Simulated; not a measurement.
## Molecular dynamics of In8As8HCl

Input:

```yaml
accuracy: low
crystal:
  lattice:
    - [8.567306, 0.0, 0.0]
    - [4.283653, 7.419504, 0.0]
    - [0.0, 0.0, 18.371985]
  atoms:
    - { symbol: In, position: [0.0, 0.0, 0.0544307] }
    - { symbol: As, position: [0.1666667, 0.1666667, 0.1020247] }
    - { symbol: In, position: [0.0, 0.5, 0.0544307] }
    - { symbol: As, position: [0.1666667, 0.6666667, 0.1020247] }
    - { symbol: In, position: [0.5, 0.0, 0.0544307] }
    - { symbol: As, position: [0.6666667, 0.1666667, 0.1020247] }
    - { symbol: In, position: [0.5, 0.5, 0.0544307] }
    - { symbol: As, position: [0.6666667, 0.6666667, 0.1020247] }
    - { symbol: In, position: [0.6666667, 0.6666667, 0.2448069] }
    - { symbol: As, position: [0.8333333, 0.8333333, 0.2924009] }
    - { symbol: In, position: [0.6666667, 0.1666667, 0.2448069] }
    - { symbol: As, position: [0.8333333, 0.3333333, 0.2924009] }
    - { symbol: In, position: [0.1666667, 0.6666667, 0.2448069] }
    - { symbol: As, position: [0.3333333, 0.8333333, 0.2924009] }
    - { symbol: In, position: [0.1666667, 0.1666667, 0.2448069] }
    - { symbol: As, position: [0.3333333, 0.3333333, 0.2924009] }
    - { symbol: Cl, position: [0.2554059, 0.2271563, 0.5839113] }
    - { symbol: H, position: [0.1097267, 0.3608404, 0.6084051] }
basis:
  ecutwfc: 420.0
kpoints:
  mp_grid: { grid: [2, 2, 1] }
hamiltonian:
  xc: pbe
  pseudopotentials: { kind: paw, paw: { folder: soft_1 } }
scf:
  occupations: { method: fermi_dirac, width: 0.05 }
  lower_state_search: "off"
md:
  timestep: 0.5
  n_steps: 450
  ensemble: nve
  initial_velocities: zero
  seed: 845835
  initial_site_velocities:
    - { site: 16, velocity: [0.0, 0.0, -0.007275] }
    - { site: 17, velocity: [0.0, 0.0, -0.007275] }
  constraints: [{ sites: [0, 2, 4, 6] }]
```

Run as:

```bash
$ dft run input.yaml --threads 4 --pin off --max-ram 10240MiB --backend cpu --events-out ev --progress --plain --runs-dir out
```

It starts from an unrelaxed structure (largest force component 1.09 eV/Å).

Output, in part (step lines):

```
md step     0: t =     0.00 fs  T =    55.3 K  F+E_penalty+E_count = -84726.12441388 eV  E_kin = 0.099993 eV  conserved = -84726.02442135 eV  (13 SCF iters)
md step     1: t =     0.50 fs  T =    55.4 K  F+E_penalty+E_count = -84726.12459027 eV  E_kin = 0.100168 eV  conserved = -84726.02442224 eV  (5 SCF iters)
md step     2: t =     1.00 fs  T =    55.6 K  F+E_penalty+E_count = -84726.12506350 eV  E_kin = 0.100639 eV  conserved = -84726.02442460 eV  (5 SCF iters)
md step     3: t =     1.50 fs  T =    56.0 K  F+E_penalty+E_count = -84726.12579612 eV  E_kin = 0.101368 eV  conserved = -84726.02442776 eV  (5 SCF iters)
md step     4: t =     2.00 fs  T =    56.5 K  F+E_penalty+E_count = -84726.12673863 eV  E_kin = 0.102308 eV  conserved = -84726.02443075 eV  (5 SCF iters)
md step     5: t =     2.50 fs  T =    57.1 K  F+E_penalty+E_count = -84726.12784427 eV  E_kin = 0.103412 eV  conserved = -84726.02443268 eV  (2 SCF iters)
md step     6: t =     3.00 fs  T =    57.8 K  F+E_penalty+E_count = -84726.12908255 eV  E_kin = 0.104650 eV  conserved = -84726.02443302 eV  (2 SCF iters)
md step     7: t =     3.50 fs  T =    58.6 K  F+E_penalty+E_count = -84726.13044750 eV  E_kin = 0.106016 eV  conserved = -84726.02443174 eV  (3 SCF iters)
[... lines left out ...]
md step   449: t =   224.50 fs  T =   221.4 K  F+E_penalty+E_count = -84726.42512053 eV  E_kin = 0.400681 eV  conserved = -84726.02443955 eV  (3 SCF iters)
md step   450: t =   225.00 fs  T =   223.2 K  F+E_penalty+E_count = -84726.42843669 eV  E_kin = 0.404000 eV  conserved = -84726.02443670 eV  (6 SCF iters)
```

The steps, from the saved trajectory:

```tsv
time (fs)	T (K)	potential energy less start (eV)	conserved less start (meV/atom)
0	55	0.000	0.00
7.5	69	-0.025	0.00
15	106	-0.091	0.00
22.5	156	-0.182	0.00
30	209	-0.278	0.00
37.5	256	-0.363	0.00
45	292	-0.428	0.00
52.5	314	-0.468	0.00
60	322	-0.483	0.00
67.5	317	-0.474	0.00
75	303	-0.448	0.00
82.5	284	-0.414	0.00
90	263	-0.375	0.00
97.5	242	-0.339	0.00
105	227	-0.311	0.00
112.5	217	-0.292	0.00
120	211	-0.282	0.00
127.5	209	-0.279	0.00
135	205	-0.270	0.00
142.5	198	-0.258	0.00
150	188	-0.240	0.00
157.5	176	-0.219	0.00
165	165	-0.199	0.00
172.5	154	-0.179	0.00
180	145	-0.163	0.00
187.5	141	-0.156	0.00
195	144	-0.160	0.00
202.5	153	-0.177	0.00
210	171	-0.209	0.00
217.5	195	-0.254	0.00
225	223	-0.304	0.00
```

All steps were run. The conserved energy stayed within 0.0017 meV per atom of its start (net change -0.00089 meV per atom), so the integration is sound. A run of 0.23 ps of so small a system gives no equilibrium averages. Limits of this set-up: coarse k mesh, slab without dipole correction, no dispersion correction for a molecule that may bind weakly, a typed lattice constant that wasn't relaxed here, low accuracy level.

Mean squared displacements from the first frame to the last: In 0.02 Å², As 0.09 Å², Cl 2.85 Å², H 9.81 Å².

Last frame:

```xyz
18
Lattice="8.5673 0.0000 0.0000 4.2837 7.4195 0.0000 0.0000 0.0000 18.3720" Properties=species:S:1:pos:R:3
In 0.000 0.000 1.000
As 2.142 1.236 1.599
In 2.142 3.710 1.000
As 4.284 4.947 1.601
In 4.284 0.000 1.000
As 6.426 1.236 1.600
In 6.426 3.710 1.000
As 8.568 4.946 1.597
In 8.566 4.945 4.686
As 10.706 6.179 5.699
In 6.427 1.238 4.698
As 8.570 2.474 5.697
In 4.285 4.947 4.696
As 6.427 6.182 5.697
In 2.137 1.234 4.684
As 4.283 2.469 5.695
Cl 3.119 1.739 9.041
H 4.404 1.634 8.931
```

Time of the run: 50 min on 4 threads of Intel(R) Xeon(R) Platinum 8259CL CPU @ 2.50GHz (Skylake/Cascade Lake), on a shared host, peak memory 3.6 GiB.
